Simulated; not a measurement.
## YbTlSe2 under changes of volume

One of the cells (27.935 Å³/atom); the others are scaled copies at fixed shape and fractional positions:

```
Tl Yb Se
1.0
     2.13179    1.23079    7.09795
    -2.13179    1.23079    7.09795
     0.00000   -2.46158    7.09795
Tl Yb Se
1 1 2
Direct
  0.50000 0.50000 0.50000
  0.00000 0.00000 0.00000
  0.25635 0.25635 0.25635
  0.74365 0.74365 0.74365
```

The cell comes from a database or a generator and needn't be the stable form of this composition.

```yaml
Program: an electronic-structure code
Functional: PBE
Potentials_or_basis: built-in PAW
Cutoff: "420 eV (not typed: the program's choice for these potentials)"
k_mesh: 7 × 7 × 7
Occupations: fermi-dirac, width 0.05 eV
Spin: collinear spin, ferromagnetic start
Starting_moments: "[0.0, 1.0, 0.0, 0.0] μB"
```

| volume (Å³/atom) | energy over the lowest point (meV/atom) | pressure (GPa) | moment (μB per cell) | largest force (eV/Å) |
| --- | --- | --- | --- | --- |
| 26.259 | 18.73 | 3.5 | 0.36 | 0.629 |
| 26.818 | ? | ? | ? | ? |
| 27.377 | 2.60 | 1.3 | 0.38 | 0.680 |
| 27.935 | 0.00 | 0.3 | 0.39 | 0.703 |
| 28.494 | 0.55 | -0.5 | 0.39 | 0.725 |
| 29.053 | 3.92 | -1.3 | 0.40 | 0.746 |
| 29.611 | 9.81 | -2.0 | 0.40 | 0.765 |

Problem. What does the run at 26.818 Å³/atom give?

Solution. Energy over the lowest point 8.71 meV/atom; pressure 2.3 GPa; moment 0.37 μB per cell; largest force 0.655 eV/Å.

Worked out: A Birch-Murnaghan fit of order 3 (a polynomial in V^(-2/3)) to the other rows has its minimum at 28.11 Å³/atom with B0 = V·E''(V) = 44 GPa and B' = 4.5 at fixed shape and positions, which overstates the stiffness. It gives 8.71 meV/atom at 26.818 Å³/atom, against the run's 8.71, and -dE/dV = 2.3 GPa, against 2.3. A straight line through the other rows of the moment, of slope 0.012 μB per Å³/atom, gives 0.37 μB, against the run's 0.37.

Energies are extrapolated to zero smearing.

Caveats: without U or exact exchange the f levels are misplaced, which can shift volumes.

Timing: 7 timed runs behind this (PBE single point; inputs of 4 atoms) took 30 to 55 s of wall time each (median 38 s), on 2 threads of Intel Xeon at 2.7 GHz. Launch command: `dft run input.yaml --threads 2 --pin off --max-ram 5120MiB --backend cpu --events-out ev --progress --plain --runs-dir out`. The hosts were shared, and the program was a development build.
